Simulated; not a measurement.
# PtSeS3: one candidate of a structure search, part 4 of 4

Where does this trial cell of PtSeS3 go when cell and atoms are let free?

DFT PBE, scalar-relativistic, plane waves, PAW. Earlier steps stand in the parts before.

### 7 Relaxation on the finer mesh

The end of the coarse run is made exact in the group found at a tolerance of 0.06 Å and reduced to its primitive cell.

Contents of input.yaml:

```yaml
crystal:
  lattice:
    - [3.023563504, 1.7456552029, 3.2492216691]
    - [-3.023563504, 1.7456552029, 3.2492216691]
    - [0.0, -3.4913104059, 3.2492216691]
  atoms:
    - { symbol: Pt, position: [0.0, 0.0, 0.0] }
    - { symbol: Se, position: [0.5, 0.5, 0.5] }
    - { symbol: S, position: [0.5, 0.1046949812, 0.8953050188] }
    - { symbol: S, position: [0.1046949812, 0.8953050188, 0.5] }
    - { symbol: S, position: [0.8953050188, 0.5, 0.1046949812] }
basis:
  ecutwfc: 420
kpoints:
  mp_grid: { grid: [12, 12, 12] }
hamiltonian:
  xc: pbe
scf:
  occupations: { method: gaussian, width: 0.1 }
output:
  forces: true
  stress: true
  eigenvalues: true
relax:
  adjacent_minimum: "off"
  f_tol: 0.01
  max_steps: 80
  cell: { stress_tol: 0.05 }
```

The run is started by

```console
> dft run input.yaml --threads 1 --pin off --max-ram 2560MiB --backend cpu --events-out ev --progress --plain --runs-dir out
```

Output:

```text
Warning: RAYON_NUM_THREADS=1 ignored (pool sized by the plan → 1); use --threads N
Engine: dft, aarch64-unknown-linux-gnu
Pseudopotentials: kind: paw
Pseudopotential: Pt, paw, valence charge 18, recommended cutoff 420 eV (normal), Pt.paw
Pseudopotential: Se, paw, valence charge 16, recommended cutoff 420 eV (normal), Se.paw
Pseudopotential: S, paw, valence charge 6, recommended cutoff 420 eV (normal), S.paw
Functional definition: PBE
  parameter kappa = 0.804
  parameter beta = 0.06672455060314922
  exchange = pbe_x(kappa = kappa, mu = beta*pi^2/3)
  correlation = pbe_c(beta = beta)
Crystal: 5 atoms, lattice volume = 102.898 Å³
Basis set: ecut = 420 eV, 1973 PW (Γ), exchange–correlation on 64×64×64 points (8 copies of the dense FFT grid, shifted against one another)
Bands: 32, of which v1, the nominal top of the filled ones, is band 26 counted from 1 (25 counted from 0)
Symmetry: 6 space group operations
Space group: R32 (ITA 155), of the structure as read, at distance tolerance 4.7e-5 Å
k-points: 189 of 1728 (time reversal used)
Non-local potential: Pt, projectors of the file, l = 0: 3, l = 1: 2, l = 2: 2, l = 3: 1
Non-local potential: Se, projectors of the file, l = 0: 2, l = 1: 2, l = 2: 3, l = 3: 1
Non-local potential: S, projectors of the file, l = 0: 2, l = 1: 2, l = 2: 2
PAW form: soft (Blöchl's): semilocal exchange-correlation on the pseudo side does not see the compensation charge
PAW one-centre angular grid: Pt, 590 points (default); XC on 64 Gauss nodes
PAW one-centre angular grid: Se, 590 points (default); XC on 64 Gauss nodes
PAW one-centre angular grid: S, 110 points (default); XC on 64 Gauss nodes
Initial density: superposition of atomic densities (neutral atoms: chi_scale 0, normalization atom), corrected by the library's trained network
Initial wavefunctions: pseudopotential atomic-orbital guess
Functional: x = pbe(κ = 0.804, μ = 0.2195149727645171), c = pbe(β = 0.06672455060314922)
SCF iter   1: F=—  HF=-20696.530424 eV  |F-HF|=—  |Δ(HF+E_count)|=         —  Δρ=7.64e-3  dr2=5.63e-2  ethr=1.77e-3  ⟨swp⟩=6.2  Hψ=25147  notcnv=0
preconditioner: auto → LDOS  [metal: Δε(μ)=0.005 eV  Ē_g=8.629 eV  σ=0.100 eV  W_gap=0.03  n_scr=20 (ndim 8)  ℏωp=21.3 eV  f_vac=0.014  D(μ)=5.15/eV (n_scr^D=50)  β→1.0]
SCF iter   2: F=—  HF=-20696.527607 eV  |F-HF|=—  |Δ(HF+E_count)|=   2.82e-3  Δρ=2.68e-3  dr2=7.98e-3  ethr=1.08e-4  ⟨swp⟩=2.8  Hψ=11088  notcnv=0  defer=73
SCF iter   3: F=—  HF=-20696.526137 eV  |F-HF|=—  |Δ(HF+E_count)|=   1.47e-3  Δρ=1.00e-3  dr2=2.27e-3  ethr=1.53e-5  ⟨swp⟩=2.0  Hψ=8862  notcnv=0  defer=73
SCF iter   4: F=—  HF=-20696.525869 eV  |F-HF|=—  |Δ(HF+E_count)|=   2.68e-4  Δρ=5.29e-4  dr2=3.60e-4  ethr=4.36e-6  ⟨swp⟩=2.3  Hψ=8204  notcnv=0  defer=73
SCF iter   5: F=—  HF=-20696.525800 eV  |F-HF|=—  |Δ(HF+E_count)|=   6.91e-5  Δρ=1.23e-4  dr2=2.45e-5  ethr=6.93e-7  ⟨swp⟩=2.3  Hψ=9026  notcnv=0  defer=73
SCF iter   6: F=—  HF=-20696.525671 eV  |F-HF|=—  |Δ(HF+E_count)|=   1.29e-4  Δρ=2.64e-5  dr2=1.00e-6  ethr=4.70e-8  ⟨swp⟩=1.0  Hψ=5836  notcnv=0  defer=73
SCF iter   7: F=-20696.525671 eV  HF=-20696.525671 eV  |F-HF|=4.73e-8  |Δ(HF+E_count)|=   3.87e-8  Δρ=6.23e-6  dr2=6.95e-8  ethr=1.92e-10  ⟨swp⟩=7.0  Hψ=26692  notcnv=0
SCF 1 converged in 7 iterations: F = -20696.525671 eV  dr2 = 6.95e-8
relax step   1: F+E_penalty+E_count = -20696.52567059 eV  Δ(F+E_penalty+E_count) = +0.000e0 eV  max|allowed force component| = 2.136e-2 eV/Å  Δτ_max = 0.0000 Å  P = +0.013 GPa  Ω = 102.898 Å³  (7 SCF iters, dr2 threshold 1.00e-7 eV, accepted)
Crystal: 5 atoms, lattice volume = 102.965 Å³
Initial density: handed on by an earlier stage of this run
Initial wavefunctions: those handed on with the density
iter 1 solved again at ethr=6.35e-8 eV; its pass at ethr=3.10e-3 eV (dr2=3.30e-5 eV) is discarded
SCF iter   1: F=—  HF=-20696.525911 eV  |F-HF|=—  |Δ(HF+E_count)|=         —  Δρ=2.22e-4  dr2=2.94e-5  ethr=6.35e-8  ⟨swp⟩=3.0  Hψ=28743  notcnv=0
preconditioner: auto → Kerker (q_TF=auto, 2.435 Å⁻¹)  [metal: Δε(μ)=0.002 eV  Ē_g=8.632 eV  σ=0.100 eV  W_gap=0.01  n_scr=20 (ndim 8)  ℏωp=21.3 eV  f_vac=0.009  D(μ)=5.27/eV (n_scr^D=50)]
SCF iter   2: F=—  HF=-20696.525772 eV  |F-HF|=—  |Δ(HF+E_count)|=   1.39e-4  Δρ=1.19e-4  dr2=8.84e-6  ethr=5.65e-8  ⟨swp⟩=1.0  Hψ=6048  notcnv=0
SCF iter   3: F=—  HF=-20696.525767 eV  |F-HF|=—  |Δ(HF+E_count)|=   5.06e-6  Δρ=1.37e-5  dr2=2.68e-7  ethr=1.70e-8  ⟨swp⟩=2.0  Hψ=9121  notcnv=0
iter 4 did not close the SCF: its close was put off for the readings that it lacked (scf_convergence_deferred on its scf_iter line)
SCF iter   4: F=-20696.525767 eV  HF=-20696.525767 eV  |F-HF|=7.02e-9  |Δ(HF+E_count)|=   1.27e-8  Δρ=4.95e-6  dr2=2.20e-8  ethr=5.16e-10  ⟨swp⟩=2.0  Hψ=9890  notcnv=0
iter 5 did not close the SCF: its close was put off for the readings that it lacked (scf_convergence_deferred on its scf_iter line)
SCF iter   5: F=-20696.525767 eV  HF=-20696.525767 eV  |F-HF|=2.52e-9  |Δ(HF+E_count)|=  4.62e-10  Δρ=2.11e-6  dr2=3.97e-9  ethr=4.22e-11  ⟨swp⟩=2.0  Hψ=10082  notcnv=0
SCF iter   6: F=-20696.525767 eV  HF=-20696.525767 eV  |F-HF|=3.24e-10  |Δ(HF+E_count)|=   3.31e-9  Δρ=5.23e-7  dr2=2.71e-10  ethr=7.63e-12  ⟨swp⟩=2.0  Hψ=17704  notcnv=0
SCF 2 converged in 6 iterations: F = -20696.525767 eV  dr2 = 2.71e-10
relax step   2: F+E_penalty+E_count = -20696.52576674 eV  Δ(F+E_penalty+E_count) = -9.614e-5 eV  max|allowed force component| = 7.362e-3 eV/Å  Δτ_max = 0.0030 Å  P = -0.027 GPa  Ω = 102.965 Å³  energy of the carried Pulay correction = -7.108e-6 eV  (6 SCF iters, dr2 threshold 2.85e-8 eV, accepted)
Initial wavefunctions: pseudopotential atomic-orbital guess (no wavefunctions were taken with the density)
iter 1 solved again at ethr=1.84e-7 eV; its pass at ethr=3.10e-3 eV (dr2=9.54e-5 eV) is discarded
SCF iter   1: F=—  HF=-20696.525849 eV  |F-HF|=—  |Δ(HF+E_count)|=         —  Δρ=6.21e-5  dr2=8.42e-8  ethr=1.84e-7  ⟨swp⟩=3.0  Hψ=40581  notcnv=0
SCF iter   2: F=—  HF=-20696.525758 eV  |F-HF|=—  |Δ(HF+E_count)|=   9.14e-5  Δρ=3.15e-5  dr2=2.16e-8  ethr=1.62e-10  ⟨swp⟩=2.0  Hψ=9524  notcnv=0
SCF iter   3: F=—  HF=-20696.525774 eV  |F-HF|=—  |Δ(HF+E_count)|=   1.60e-5  Δρ=1.52e-6  dr2=3.09e-10  ethr=4.15e-11  ⟨swp⟩=1.0  Hψ=6051  notcnv=0
SCF iter   4: F=—  HF=-20696.525774 eV  |F-HF|=—  |Δ(HF+E_count)|=   3.00e-8  Δρ=3.27e-7  dr2=6.82e-11  ethr=1.00e-12  ⟨swp⟩=2.8  Hψ=10301  notcnv=0
iter 5 did not close the SCF: its close was put off for the readings that it lacked (scf_convergence_deferred on its scf_iter line)
SCF iter   5: F=-20696.525774 eV  HF=-20696.525774 eV  |F-HF|=0.00e0  |Δ(HF+E_count)|=    0.00e0  Δρ=1.42e-7  dr2=1.36e-11  ethr=1.00e-12  ⟨swp⟩=1.0  Hψ=6048  notcnv=0
iter 6 did not close the SCF: its close was put off for the readings that it lacked (scf_convergence_deferred on its scf_iter line)
SCF iter   6: F=-20696.525774 eV  HF=-20696.525774 eV  |F-HF|=3.64e-12  |Δ(HF+E_count)|=  3.64e-12  Δρ=3.82e-8  dr2=1.10e-12  ethr=1.00e-12  ⟨swp⟩=1.0  Hψ=6048  notcnv=0
iter 7 did not close the SCF: its close was put off for the readings that it lacked (scf_convergence_deferred on its scf_iter line)
SCF iter   7: F=-20696.525774 eV  HF=-20696.525774 eV  |F-HF|=3.64e-12  |Δ(HF+E_count)|=  3.64e-12  Δρ=2.81e-8  dr2=4.90e-13  ethr=1.00e-12  ⟨swp⟩=1.0  Hψ=6048  notcnv=0
iter 8 did not close the SCF: its close was put off for the readings that it lacked (scf_convergence_deferred on its scf_iter line)
SCF iter   8: F=-20696.525774 eV  HF=-20696.525774 eV  |F-HF|=0.00e0  |Δ(HF+E_count)|=  7.28e-12  Δρ=1.25e-8  dr2=9.64e-14  ethr=1.00e-12  ⟨swp⟩=1.0  Hψ=6048  notcnv=0
SCF iter   9: F=-20696.525774 eV  HF=-20696.525774 eV  |F-HF|=3.64e-12  |Δ(HF+E_count)|=  3.64e-12  Δρ=1.07e-9  dr2=8.64e-16  ethr=1.00e-12  ⟨swp⟩=1.0  Hψ=12852  notcnv=0
SCF 3 converged in 9 iterations: F = -20696.525774 eV  dr2 = 8.64e-16
relax step   3: F+E_penalty+E_count = -20696.52577384 eV  Δ(F+E_penalty+E_count) = -7.105e-6 eV  max|allowed force component| = 7.360e-3 eV/Å  Δτ_max = 0.0000 Å  P = -0.027 GPa  Ω = 102.965 Å³  stress off target by 4.81e-2 GPa  SCF on the basis re-selected at this cell (its energy is not comparable with the rows above)  (9 SCF iters)
basis re-selected at this cell: Δ(F+E_penalty+E_count) = -7.105e-6 eV, ΔP = -0.000 GPa vs the last step (what re-selecting the basis moved, of the pressure what is left beyond the Pulay correction that the steps carried, after the strain that the cell walked since its last selection, with what the two solves' SCF thresholds leave and, on support functions, any second-order correction that the steps lacked; it is no measure of the basis error at this ecutwfc). This SCF's stress stands 4.81e-2 GPa from its target on what of the cell is left free (relax.cell.stress_tol is 5.00e-2 GPa) and its largest allowed force component is 7.36e-3 eV/Å (relax.f_tol is 1.00e-2 eV/Å): within both
SCF converged after 9 iterations
Free energy (F): -20696.525774 eV
Harris-Foulkes:  -20696.525774 eV  (|F-HF|=3.64e-12)
Internal energy: -20696.499419 eV  (E = F + TS)
E sigma→0 (E₀):  -20696.512597 eV
Entropy (-TS):   -0.026355 eV (-5.271 meV/atom)
Fermi energy:    8.711215 eV
--- Per-component energies (eV) ---
  E_band       = -743.350212
  E_kinetic    = 1068.208425
  E_local      = -5534.803343  (includes V_loc(G=0)·N_el)
  E_nonlocal   = -306.483422
  E_hartree    = 2387.126272
  E_xc         = -653.070705
  E_vxc        = -657.712401  (∫ρ·V_xc dr)
  E_paw        = -13167.124534  (= ΣΔE_a)
  E_vpaw       = -86.811646  (= ΣTr[D̂ρ^β])
  E_aug_tail   = -0.000368  (compensation charges beyond the density's cutoff)
  E_ewald      = -4490.351744
  E_smearing   = -0.026355  (= −TS)
  E_closure    = -0.000000  (closes the sum)
  Σ components = -20696.525774   (vs F -20696.525774, Δ=0.00e0)
--- Forces (eV/Å), atoms counted from 1 ---
  atom   1  Pt    -0.00000000    -0.00000000     0.00000000
  atom   2  Se    -0.00000000    -0.00000000     0.00000000
  atom   3  S     -0.00367981     0.00637361     0.00000000
  atom   4  S      0.00735961    -0.00000000    -0.00000000
  atom   5  S     -0.00367981    -0.00637361    -0.00000000
  max |Σ_I F_I| component: 1.30e-16 eV/Å
--- Stress (GPa, compression-positive) ---
       -0.048114      -0.000000       0.000000
       -0.000000      -0.048114      -0.000000
        0.000000      -0.000000       0.015964
  P = ⅓ Tr σ = -0.0268 GPa (-0.268 kbar)
--- Band table (eV; the first three rows and the last of 189) ---
  k-point 0: bands = ["-90.1925", "-44.5186", "-44.3674", "-44.3674", "-40.0595", "-40.0595", "-39.8161", "-39.8161", "-39.7374", "-6.8870", "-3.9546", "-3.9546", "-3.0084", "2.3396", "2.3396", "3.9603", "3.9603", "3.9964", "5.1875", "6.9166", "6.9166", "6.9195", "7.1140", "7.1140", "7.6428", "7.7839", "8.2483", "8.2483", "11.2622", "11.2622", "11.2664", "14.3154"]
  k-point 1: bands = ["-90.1925", "-44.5187", "-44.3674", "-44.3674", "-40.0595", "-40.0595", "-39.8161", "-39.8161", "-39.7374", "-6.8574", "-4.0516", "-3.9435", "-2.9541", "2.3447", "2.4222", "3.8358", "3.9090", "4.1107", "5.1494", "6.6744", "6.8276", "6.9609", "7.0823", "7.2239", "7.5545", "7.7173", "8.2337", "8.5509", "11.1176", "11.2905", "11.4722", "14.1315"]
  k-point 2: bands = ["-90.1925", "-44.5187", "-44.3675", "-44.3674", "-40.0595", "-40.0595", "-39.8161", "-39.8161", "-39.7374", "-6.7708", "-4.2635", "-3.9492", "-2.8240", "2.4029", "2.6090", "3.7008", "3.7300", "4.2394", "5.0469", "6.3916", "6.6949", "6.8067", "7.0493", "7.2102", "7.4325", "7.8697", "8.2322", "8.9088", "10.9239", "11.3232", "11.9086", "14.1288"]
  k-point 188: bands = ["-90.1925", "-44.5191", "-44.3677", "-44.3677", "-40.0596", "-40.0596", "-39.8161", "-39.8161", "-39.7374", "-6.1514", "-4.0605", "-4.0605", "-2.7575", "1.2921", "2.3980", "2.3980", "2.9012", "3.4262", "3.4262", "5.6784", "5.6784", "6.6617", "8.4013", "8.4689", "8.4689", "9.1611", "9.9346", "9.9346", "11.7779", "11.7779", "15.7645", "15.7645"]
--- Relaxed structure (2 steps of the walk, 2 accepted, 1 SCFs on fresh bases) ---
  F+E_penalty+E_count = -20696.52577384 eV   max|allowed force component| = 7.360e-3 eV/Å   (the final SCF, on the basis selected at the relaxed cell)
  cell:  # Å, volume = 102.9654 Å³
    - [3.0256307552757424, 1.7468487310102057, 3.2469003798816987]
    - [-3.0256307552757424, 1.7468487310102057, 3.2469003798816987]
    - [-2.0458836329014482e-34, -3.4936974620703762, 3.246900379854818]
  atoms:
    - { symbol: Pt, position: [1.0314033600734805e-33, -1.006911963520296e-33, -2.4529986122476657e-35] }
    - { symbol: Se, position: [0.5, 0.5, 0.4999999999999999] }
    - { symbol: S, position: [0.5, 0.10519131625182909, 0.894808683748171] }
    - { symbol: S, position: [0.10519131625182904, 0.894808683748171, 0.4999999999999999] }
    - { symbol: S, position: [0.894808683748171, 0.5, 0.10519131625182898] }
```

It took 3.2 min on 1 thread of Arm Neoverse V1, shared host; peak memory 0.71 GiB.

Relaxation path:

| step | energy from step 1 (eV/cell) | largest force component (eV/Å) | pressure (GPa) | volume (Å³) |
| --- | --- | --- | --- | --- |
| 1 | 0.0000 | 0.0214 | 0.01 | 102.90 |
| 2 | -0.0001 | 0.0074 | -0.03 | 102.97 |
| 3 | -0.0001 | 0.0074 | -0.03 | 102.97 |

Step 1 is the start. Step 3 repeats the geometry before it on a plane-wave basis chosen anew for that cell, so its energy need not be comparable with the rows above.

Lengths and angles in the start's conventional setting:

|  | before | after | change |
| --- | --- | --- | --- |
| a (Å) | 6.047 | 6.051 | +0.1 % |
| b (Å) | 6.047 | 6.051 | +0.1 % |
| c (Å) | 9.748 | 9.741 | -0.1 % |
| volume (Å³/atom) | 20.58 | 20.59 | +0.1 % |
| shortest distance (Å) | 2.390 | 2.389 | -0.1 % |
| space group (0.01 Å) | R32 | R32 | same |

The run keeps the 6 symmetry operations of the start, so it could not have lowered the symmetry.

### 8 What came out

This closing draws on all 4 parts. Changes of volume or cell count from the first structure of part 1.

| quantity | value |
| --- | --- |
| symmetry at the end (tolerance 0.05 Å) | space group R32 (No. 155) |
| conventional cell | a = 6.051 Å, b = 6.051 Å, c = 9.741 Å, α = 90.00°, β = 90.00°, γ = 120.00° |
| volume | 20.59 Å³/atom |
| energy over the elements | +0.35 eV/atom |
| gap on the mesh | none (metal) |

What this shows: The space group R32 (No. 155) is kept, and the volume per atom shrinks by 17.2 % from the first guess. The formation energy is positive, so the separate elements lie lower. No finished test with a distortion of lower symmetry is shown, so the end may be a saddle point. Spin-orbit coupling is left out for Pt. Other magnetic orders were not searched.
